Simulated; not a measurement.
# TiN+ (singlet): from Hartree-Fock to the top rungs at distance Ti1–N2 = 3.346 Å, def2-SVP

How much of the correlation energy of TiN+ (singlet) does each wave-function method recover here?

The runs use an electronic-structure code, Gaussian basis; def2-SVP, core rule «outside noble gas», up to 10 orbitals frozen.

To be run: UHF; CCSD(T) on RHF; CCSD(T) on UHF; CISD; CCSDT(Q) on RHF; CCSDT(Q) on UHF; CASSCF and MRCISD+Q, 2 electrons in 2 orbitals; CASSCF and NEVPT2, 2 electrons in 2 orbitals.

52 further runs of the same task are left out: 26 for a known fault of the program, 1 for a mislabelled method, 19 that didn't finish, 6 set aside as unsound or not needed.

### 1 The system

The geometry derives from a PBE0/def2-TZVP stationary point (not a proven minimum). One bond is set to the value named and the two fragments are kept rigid.

2 atoms, charge 1, spin multiplicity 1.

Atoms are counted from 1 here; the program's logs count them from 0.

No contacts short enough for the rule that draws bonds.

In the tables R marks a restricted determinant and U an unrestricted one; 'pair' is the active space of 2 electrons in 2 orbitals; energies count from the table's Hartree-Fock row.

### 2 UHF

in.yaml reads:

```yaml
crystal:
  periodic: [false, false, false]
  atoms:
    - {symbol: Ti, position_ang: [0.000000, 0.000000, 0.000000]}
    - {symbol: N, position_ang: [0.000000, 0.000000, 3.346000]}
basis:
  gaussian: {orbitals: def2-SVP}
total_charge: 1
magnetization: {spin_polarized: true, initial_magnetization: 0}
hamiltonian: {xc: hf}
output: {orbitals: {seedname: orbitals}}
```

Launch:

```bash
dft run in.yaml --threads 1 --pin off --events-out ev --progress --plain --max-ram 2393MiB
```

Output (excerpt; [...] marks lines left out):

```text
Functional definition: HF
  name "HF"
  cite "Fock, Z. Phys. 61, 126 (1930) doi:10.1007/BF01340294"
  parent pbe
[...]
490 factors; integrals over basis functions are off by at most 4.4e-4 eV
[...]
mean field -24556.19024790 eV, -902.4233468268 hartree, gradient 1.6e-6 eV, S^2 2.985648; 16 other end points of the search recorded, 0 dependent functions left out
reference -24556.19024790 eV, -902.4233468268 hartree; 14, 14 occupied and 31, 31 virtual orbitals, 490 factors
Total energy: -24556.19024790 eV, -902.4233468268 hartree
```

Run time: 12 s. Hardware: 1 thread of Arm Neoverse V1, shared host.

From the report: ⟨S²⟩ of the determinant 2.986 (pure singlet: 0.00). The determinant is far from a pure spin state, so its energy mixes those of several spin states (harmless only where they are near-degenerate, as at dissociation).

The unrestricted solution breaks the spin symmetry, so the restricted determinant is unstable here.

### 3 CCSD(T) on RHF

in.yaml reads:

```yaml
crystal:
  periodic: [false, false, false]
  atoms:
    - {symbol: Ti, position_ang: [0.000000, 0.000000, 0.000000]}
    - {symbol: N, position_ang: [0.000000, 0.000000, 3.346000]}
basis:
  gaussian: {orbitals: def2-SVP}
total_charge: 1
magnetization: {spin_polarized: false}
correlation: {method: ccsd_t, electrons: outside_noble_gas}
output: {forces: true}
```

The command is unchanged.

Output:

```text
Functional definition: HF
  name "HF"
  cite "Fock, Z. Phys. 61, 126 (1930) doi:10.1007/BF01340294"
  parent pbe
  exchange = exact_x
  correlation = 0
490 factors; integrals over basis functions are off by at most 4.4e-4 eV
mean field evaluation 1: about -24460.3969 eV, gradient 1.1e2 eV
mean field evaluation 2: about -24460.3987 eV, gradient 1.1e2 eV
mean field evaluation 4: about -24420.1079 eV, gradient 1.2e2 eV
mean field evaluation 8: about -24531.5187 eV, gradient 5.8e1 eV
mean field evaluation 16: about -24544.9771 eV, gradient 1.1e1 eV
mean field evaluation 32: about -24547.4186 eV, gradient 8.6e-3 eV
mean field evaluation 64: about -24544.5209 eV, gradient 3.4e0 eV
mean field evaluation 96: about -24544.0061 eV, gradient 3.8e0 eV
mean field evaluation 128: about -24542.2814 eV, gradient 2.3e-2 eV
mean field evaluation 160: about -24541.9302 eV, gradient 7.6e-2 eV
mean field evaluation 192: about -24547.4164 eV, gradient 6.3e-1 eV
mean field evaluation 224: about -24542.2727 eV, gradient 1.9e0 eV
mean field evaluation 256: about -24546.5314 eV, gradient 5.3e0 eV
mean field evaluation 288: about -24547.4167 eV, gradient 8.3e-2 eV
mean field evaluation 320: about -24547.4168 eV, gradient 2.5e-1 eV
mean field evaluation 352: about -24542.2648 eV, gradient 1.7e0 eV
mean field evaluation 384: about -24547.3995 eV, gradient 4.1e0 eV
mean field evaluation 416: about -24547.1270 eV, gradient 2.5e-4 eV
mean field evaluation 448: about -24541.6187 eV, gradient 1.2e0 eV
mean field evaluation 480: about -24547.4167 eV, gradient 4.7e-4 eV
mean field evaluation 512: about -24542.2781 eV, gradient 1.2e-1 eV
mean field evaluation 544: about -24540.5873 eV, gradient 1.8e1 eV
mean field evaluation 576: about -24541.1910 eV, gradient 1.8e1 eV
mean field evaluation 608: about -24547.1270 eV, gradient 1.4e-2 eV
mean field evaluation 640: about -24547.0415 eV, gradient 2.1e-3 eV
mean field evaluation 672: about -24547.4167 eV, gradient 1.8e-2 eV
mean field evaluation 704: about -24547.4162 eV, gradient 1.9e-1 eV
mean field evaluation 736: about -24547.1566 eV, gradient 4.5e-1 eV
mean field evaluation 768: about -24547.1296 eV, gradient 4.8e-1 eV
mean field evaluation 800: about -24546.1187 eV, gradient 7.2e0 eV
mean field evaluation 832: about -24541.6708 eV, gradient 5.3e0 eV
mean field evaluation 864: about -24541.4268 eV, gradient 3.1e-1 eV
mean field evaluation 896: about -24547.0415 eV, gradient 5.5e-2 eV
mean field evaluation 928: about -24541.6143 eV, gradient 1.0e0 eV
mean field evaluation 960: about -24541.3590 eV, gradient 1.8e0 eV
mean field evaluation 992: about -24541.2742 eV, gradient 1.1e0 eV
mean field evaluation 1024: about -24541.2582 eV, gradient 1.3e-2 eV
mean field evaluation 1056: about -24541.4263 eV, gradient 4.9e-2 eV
mean field evaluation 1088: about -24540.8634 eV, gradient 1.4e1 eV
mean field evaluation 1120: about -24544.2930 eV, gradient 8.7e-2 eV
mean field evaluation 1152: about -24543.9419 eV, gradient 6.5e-3 eV
mean field evaluation 1184: about -24542.2802 eV, gradient 1.0e-1 eV
mean field evaluation 1216: about -24541.5971 eV, gradient 1.9e-3 eV
mean field evaluation 1248: about -24525.9184 eV, gradient 6.2e-3 eV
mean field evaluation 1280: about -24540.6130 eV, gradient 3.7e1 eV
mean field evaluation 1312: about -24537.8970 eV, gradient 3.2e1 eV
mean field evaluation 1344: about -24546.2288 eV, gradient 1.0e1 eV
mean field evaluation 1376: about -24547.1251 eV, gradient 2.2e-1 eV
mean field evaluation 1408: about -24544.2931 eV, gradient 1.4e-3 eV
mean field evaluation 1440: about -24541.3342 eV, gradient 2.1e-1 eV
mean field evaluation 1472: about -24541.3960 eV, gradient 2.0e0 eV
mean field evaluation 1504: about -24543.9418 eV, gradient 5.0e-2 eV
mean field evaluation 1536: about -24542.2704 eV, gradient 2.6e-1 eV
mean field evaluation 1568: about -24541.5976 eV, gradient 4.3e-2 eV
mean field evaluation 1600: about -24527.3718 eV, gradient 8.9e0 eV
mean field evaluation 1632: about -24547.3054 eV, gradient 5.7e0 eV
mean field evaluation 1664: about -24547.2498 eV, gradient 4.5e-1 eV
mean field evaluation 1696: about -24547.0326 eV, gradient 4.6e0 eV
mean field evaluation 1728: about -24546.9915 eV, gradient 6.6e0 eV
mean field evaluation 1760: about -24545.5141 eV, gradient 3.9e0 eV
mean field evaluation 1792: about -24542.2814 eV, gradient 6.2e-6 eV
mean field -24547.41681235 eV, -902.1009290170 hartree, gradient 1.3e-10 eV, S^2 0.000000; 31 other end points of the search recorded, 0 dependent functions left out; unrestricted orbitals would lower it
[... 24 lines left out ...]
determinant -24547.41681235 eV, -902.1009290170 hartree, with singles and doubles -24553.37354554 eV, -902.3198349243 hartree
determinant -24547.41673438 eV, -902.1009261517 hartree, with singles and doubles -24553.37358232 eV, -902.3198362759 hartree
determinant -24547.15202203 eV, -902.0911981525 hartree, with singles and doubles -24553.20018012 eV, -902.3134638625 hartree
determinant -24547.12702511 eV, -902.0902795325 hartree, with singles and doubles -24553.17497936 eV, -902.3125377517 hartree
determinant -24547.04150839 eV, -902.0871368510 hartree, with singles and doubles -24553.14570848 eV, -902.3114620666 hartree
determinant -24544.52425556 eV, -901.9946295158 hartree, with singles and doubles -24551.25950281 eV, -902.2421452868 hartree
determinant -24544.29312698 eV, -901.9861356969 hartree, with singles and doubles -24550.88918193 eV, -902.2285362456 hartree
determinant -24544.26002735 eV, -901.9849193082 hartree, with singles and doubles -24549.81243272 eV, -902.1889664418 hartree
determinant -24543.94185349 eV, -901.9732266345 hartree, with singles and doubles -24549.45491111 eV, -902.1758277651 hartree
determinant -24542.28142715 eV, -901.9122070918 hartree, with singles and doubles -24549.40911555 eV, -902.1741448092 hartree
determinant -24541.91589964 eV, -901.8987742036 hartree, with singles and doubles -24548.58636308 eV, -902.1439092136 hartree
determinant -24541.74404898 eV, -901.8924588085 hartree, with no singles and doubles
determinant -24547.41681235 eV, -902.1009290170 hartree, with singles and doubles -24553.86374528 eV, -902.3378494323 hartree
determinant -24547.41673438 eV, -902.1009261517 hartree, with singles and doubles -24553.86314285 eV, -902.3378272936 hartree
determinant -24547.15202203 eV, -902.0911981525 hartree, with singles and doubles -24553.87243425 eV, -902.3381687464 hartree
determinant -24547.12702511 eV, -902.0902795325 hartree, with singles and doubles -24553.87107932 eV, -902.3381189535 hartree
determinant -24547.04150839 eV, -902.0871368510 hartree, with no singles and doubles
unrestricted determinant -24556.19024786 eV, -902.4233468251 hartree, S^2 2.9856
10 core orbitals not correlated: weight in the atoms' cores, before any rotation towards them, 1.000 or more for the frozen orbitals, at most 0.000 for the correlated occupied ones
[... 1 line left out ...]
second order -4.48126000 eV of doubles, -0.00000000 eV of singles
[... 339 lines left out ...]
the amplitudes didn't converge, or were refused; trying again from the screening CCSD amplitudes
[... 320 lines left out ...]
Error: not converged in 300 cycles: update norm 4.579e-6, energy change 4.760e-7 eV, smallest ratio of the change in the update to the step in singles and doubles: 2.6e-2
```

Wall time 37 s (1 thread of Arm Neoverse V1, shared host).

The run did not converge; it gives no energy for the table.

### 4 CCSD(T) on UHF

Changes to in.yaml since step 3:

```diff
@@ -8,3 +8,3 @@
 total_charge: 1
-magnetization: {spin_polarized: false}
+magnetization: {spin_polarized: true, initial_magnetization: 0}
 correlation: {method: ccsd_t, electrons: outside_noble_gas}
```

Same command.

Output (excerpt; [...] marks lines left out):

```text
Functional definition: HF
  name "HF"
  cite "Fock, Z. Phys. 61, 126 (1930) doi:10.1007/BF01340294"
  parent pbe
[...]
490 factors; integrals over basis functions are off by at most 4.4e-4 eV
[...]
mean field -24556.19024790 eV, -902.4233468268 hartree, gradient 2.6e-9 eV, S^2 2.985648; 82 other end points of the search recorded, 0 dependent functions left out
determinant -24556.19024790 eV, -902.4233468268 hartree, with singles and doubles -24558.74797425 eV, -902.5173415364 hartree
determinant -24556.18836808 eV, -902.4232777447 hartree, with singles and doubles -24558.74652261 eV, -902.5172881897 hartree
determinant -24556.18271443 eV, -902.4230699768 hartree, with singles and doubles -24558.74218572 eV, -902.5171288118 hartree
determinant -24555.87380761 eV, -902.4117178606 hartree, with singles and doubles -24558.61334581 eV, -902.5123940324 hartree
[...]
determinant -24544.52425556 eV, -901.9946295158 hartree, with singles and doubles -24551.25950171 eV, -902.2421452464 hartree
10 core orbitals not correlated: weight in the atoms' cores, before any rotation towards them, 1.000 or more for the frozen orbitals, at most 0.000 for the correlated occupied ones
reference -24556.19024790 eV, -902.4233468268 hartree; 4, 4 occupied and 31, 31 virtual orbitals, 490 factors
second order -2.08427588 eV of doubles, -0.00000000 eV of singles
cycle   1  -2.55896309 eV  change    4.3e-7 eV  update   5.9e-6
[...]
cycle  13  -2.55896309 eV  change   2.9e-10 eV  update   1.5e-9
perturbative correction -0.02505997 eV, -0.0009209371 hartree
[...]
Total energy: -24558.77427096 eV, -902.5183079227 hartree
Atom 0 at     0.000000     0.000000     0.000000 Å, force     0.000000     0.000000     0.206959 eV/Å
Atom 1 at     0.000000     0.000000     3.346000 Å, force     0.000000    -0.000000    -0.206959 eV/Å
Dipole moment:    -0.000000    -0.000000    -0.701414 e Å
```

It took 85 s on 1 thread of Arm Neoverse V1, shared host.

From the report: ⟨S²⟩ of the determinant 2.986 (pure singlet: 0.00); correlation -2.5840 eV; T1 0.011; largest double amplitude 0.04. The determinant is far from a pure spin state, so its energy mixes those of several spin states (harmless only where they are near-degenerate, as at dissociation).

### 5 CISD

in.yaml reads:

```yaml
crystal:
  periodic: [false, false, false]
  atoms:
    - {symbol: Ti, position_ang: [0.000000, 0.000000, 0.000000]}
    - {symbol: N, position_ang: [0.000000, 0.000000, 3.346000]}
basis:
  gaussian: {orbitals: def2-SVP}
total_charge: 1
correlation: {active_space: {ras: {orbitals: [4, 0, 31], electrons: 8, max_holes: 2, max_particles: 2}, fixed_orbitals: true}}
```

Launched as before.

Output (excerpt; [...] marks lines left out):

```text
Functional definition: HF
  name "HF"
  cite "Fock, Z. Phys. 61, 126 (1930) doi:10.1007/BF01340294"
  parent pbe
[...]
490 factors; integrals over basis functions are off by at most 4.4e-4 eV
[...]
mean field -24547.41681235 eV, -902.1009290170 hartree, gradient 1.3e-10 eV, S^2 0.000000; 28 other end points of the search recorded, 0 dependent functions left out
reference -24547.41681235 eV, -902.1009290170 hartree; 14, 14 occupied and 31, 31 virtual orbitals, 490 factors
state -24552.68867636 eV, -902.2946664460 hartree
Total energy: -24552.68867636 eV, -902.2946664460 hartree
```

It took 5.5 s on 1 thread of Arm Neoverse V1, shared host.

From the report: 5,631 determinants.

### 6 CCSDT(Q) on RHF

Changes to in.yaml since step 5:

```diff
@@ -8,2 +8,3 @@
 total_charge: 1
-correlation: {active_space: {ras: {orbitals: [4, 0, 31], electrons: 8, max_holes: 2, max_particles: 2}, fixed_orbitals: true}}
+magnetization: {spin_polarized: false}
+correlation: {method: ccsdt_q, electrons: outside_noble_gas}
```

The command is unchanged.

Output:

```text
Functional definition: HF
  name "HF"
  cite "Fock, Z. Phys. 61, 126 (1930) doi:10.1007/BF01340294"
  parent pbe
  exchange = exact_x
  correlation = 0
818 factors; integrals over basis functions are off by at most 1.2e-7 eV
mean field evaluation 1: about -24460.3827 eV, gradient 1.1e2 eV
mean field evaluation 2: about -24460.3841 eV, gradient 1.1e2 eV
mean field evaluation 4: about -24420.2653 eV, gradient 1.2e2 eV
mean field evaluation 8: about -24531.2460 eV, gradient 5.9e1 eV
mean field evaluation 16: about -24544.9325 eV, gradient 1.1e1 eV
mean field evaluation 32: about -24547.4168 eV, gradient 2.5e-3 eV
mean field evaluation 64: about -24544.2601 eV, gradient 1.8e-6 eV
mean field evaluation 96: about -24531.9143 eV, gradient 5.3e1 eV
mean field evaluation 128: about -24520.6616 eV, gradient 3.4e1 eV
mean field evaluation 160: about -24541.7428 eV, gradient 7.9e-2 eV
mean field evaluation 192: about -24547.3934 eV, gradient 3.6e0 eV
mean field evaluation 224: about -24547.1509 eV, gradient 2.8e-2 eV
mean field evaluation 256: about -24547.4111 eV, gradient 1.5e0 eV
mean field evaluation 288: about -24547.1940 eV, gradient 2.2e0 eV
mean field evaluation 320: about -24547.2750 eV, gradient 2.8e0 eV
mean field evaluation 352: about -24546.9231 eV, gradient 1.6e1 eV
mean field evaluation 384: about -24547.2972 eV, gradient 4.9e-1 eV
mean field evaluation 416: about -24532.6424 eV, gradient 2.0e1 eV
mean field evaluation 448: about -24546.9399 eV, gradient 9.5e0 eV
mean field evaluation 480: about -24547.1245 eV, gradient 6.9e-1 eV
mean field evaluation 512: about -24524.8576 eV, gradient 9.3e0 eV
mean field evaluation 544: about -24542.2345 eV, gradient 1.4e0 eV
mean field evaluation 576: about -24541.7428 eV, gradient 3.4e-2 eV
mean field evaluation 608: about -24542.2815 eV, gradient 6.5e-3 eV
mean field evaluation 640: about -24541.4263 eV, gradient 3.1e-3 eV
mean field evaluation 672: about -24546.9422 eV, gradient 4.4e0 eV
mean field evaluation 704: about -24546.2644 eV, gradient 8.1e0 eV
mean field evaluation 736: about -24547.4167 eV, gradient 2.2e-3 eV
mean field evaluation 768: about -24547.4167 eV, gradient 1.9e-2 eV
mean field evaluation 800: about -24547.1520 eV, gradient 6.6e-3 eV
mean field evaluation 832: about -24547.1270 eV, gradient 4.1e-2 eV
mean field evaluation 864: about -24541.7428 eV, gradient 2.6e-3 eV
mean field evaluation 896: about -24541.4263 eV, gradient 4.9e-2 eV
mean field evaluation 928: about -24541.7140 eV, gradient 9.7e-1 eV
mean field evaluation 960: about -24547.0423 eV, gradient 8.2e-1 eV
mean field evaluation 992: about -24541.6180 eV, gradient 2.8e-1 eV
mean field evaluation 1024: about -24541.3591 eV, gradient 1.9e0 eV
mean field evaluation 1056: about -24541.2691 eV, gradient 9.8e-1 eV
mean field evaluation 1088: about -24541.4510 eV, gradient 3.0e-1 eV
mean field evaluation 1120: about -24544.2932 eV, gradient 1.2e-2 eV
mean field evaluation 1152: about -24541.2583 eV, gradient 1.2e-3 eV
mean field evaluation 1184: about -24536.9000 eV, gradient 1.4e1 eV
mean field evaluation 1216: about -24542.2715 eV, gradient 2.2e-1 eV
mean field evaluation 1248: about -24541.5996 eV, gradient 7.4e-2 eV
mean field evaluation 1280: about -24546.9006 eV, gradient 5.5e0 eV
mean field evaluation 1312: about -24547.2952 eV, gradient 4.5e-1 eV
mean field evaluation 1344: about -24545.4815 eV, gradient 3.8e0 eV
mean field evaluation 1376: about -24547.1270 eV, gradient 2.5e-4 eV
mean field evaluation 1408: about -24547.1225 eV, gradient 2.2e-1 eV
mean field evaluation 1440: about -24547.1257 eV, gradient 5.5e0 eV
mean field evaluation 1472: about -24547.2119 eV, gradient 4.8e-1 eV
mean field evaluation 1504: about -24544.2932 eV, gradient 9.4e-4 eV
mean field evaluation 1536: about -24541.1947 eV, gradient 9.7e0 eV
mean field evaluation 1568: about -24543.9280 eV, gradient 1.6e1 eV
mean field evaluation 1600: about -24543.9419 eV, gradient 1.8e-3 eV
mean field evaluation 1632: about -24541.3336 eV, gradient 2.7e0 eV
mean field evaluation 1664: about -24541.2583 eV, gradient 6.7e-3 eV
mean field evaluation 1696: about -24544.2598 eV, gradient 3.9e-1 eV
mean field evaluation 1728: about -24547.1520 eV, gradient 6.6e-5 eV
mean field -24547.41680255 eV, -902.1009286569 hartree, gradient 2.2e-10 eV, S^2 0.000000; 32 other end points of the search recorded, 0 dependent functions left out; unrestricted orbitals would lower it
[... 23 lines left out ...]
determinant -24547.41680255 eV, -902.1009286569 hartree, with singles and doubles -24553.37356238 eV, -902.3198355431 hartree
determinant -24547.41672459 eV, -902.1009257922 hartree, with singles and doubles -24553.37359757 eV, -902.3198368362 hartree
determinant -24547.15204086 eV, -902.0911988445 hartree, with singles and doubles -24553.20021338 eV, -902.3134650850 hartree
determinant -24547.12704802 eV, -902.0902803743 hartree, with singles and doubles -24553.17502625 eV, -902.3125394749 hartree
determinant -24547.04153221 eV, -902.0871377265 hartree, with singles and doubles -24553.14576490 eV, -902.3114641401 hartree
determinant -24544.52427917 eV, -901.9946303833 hartree, with singles and doubles -24551.25952695 eV, -902.2421461740 hartree
determinant -24544.37359158 eV, -901.9890927167 hartree, with singles and doubles -24550.80205877 eV, -902.2253345284 hartree
determinant -24544.29316793 eV, -901.9861372019 hartree, with singles and doubles -24550.88920401 eV, -902.2285370570 hartree
determinant -24544.26006676 eV, -901.9849207565 hartree, with singles and doubles -24549.81251141 eV, -902.1889693337 hartree
determinant -24543.94193695 eV, -901.9732297015 hartree, with singles and doubles -24549.45503965 eV, -902.1758324887 hartree
determinant -24542.28147293 eV, -901.9122087744 hartree, with singles and doubles -24549.40947438 eV, -902.1741579961 hartree
determinant -24541.74408804 eV, -901.8924602438 hartree, with no singles and doubles
determinant -24547.41680255 eV, -902.1009286569 hartree, with singles and doubles -24553.86376411 eV, -902.3378501243 hartree
determinant -24547.41672459 eV, -902.1009257922 hartree, with no singles and doubles
determinant -24547.15204086 eV, -902.0911988445 hartree, with singles and doubles -24553.87247015 eV, -902.3381700655 hartree
determinant -24547.12704802 eV, -902.0902803743 hartree, with singles and doubles -24553.87107726 eV, -902.3381188776 hartree
determinant -24547.04153221 eV, -902.0871377265 hartree, with no singles and doubles
[... 1 line left out ...]
unrestricted determinant -24556.19026761 eV, -902.4233475510 hartree, S^2 2.9856
10 core orbitals not correlated: weight in the atoms' cores, before any rotation towards them, 1.000 or more for the frozen orbitals, at most 0.000 for the correlated occupied ones
[... 1 line left out ...]
second order -4.48133597 eV of doubles, -0.00000000 eV of singles
[... 338 lines left out ...]
the amplitudes didn't converge, or were refused; trying again from the screening CCSD amplitudes
[... 358 lines left out ...]
Error: not converged in 300 cycles: update norm 6.082e-3, energy change -8.935e-5 eV, smallest ratio of the change in the update to the step in singles and doubles: 3.3e-2
```

Wall time 1.7 min (1 thread of Arm Neoverse V1, shared host).

The run did not converge; it gives no energy for the table.

[end of part 1 of 2]
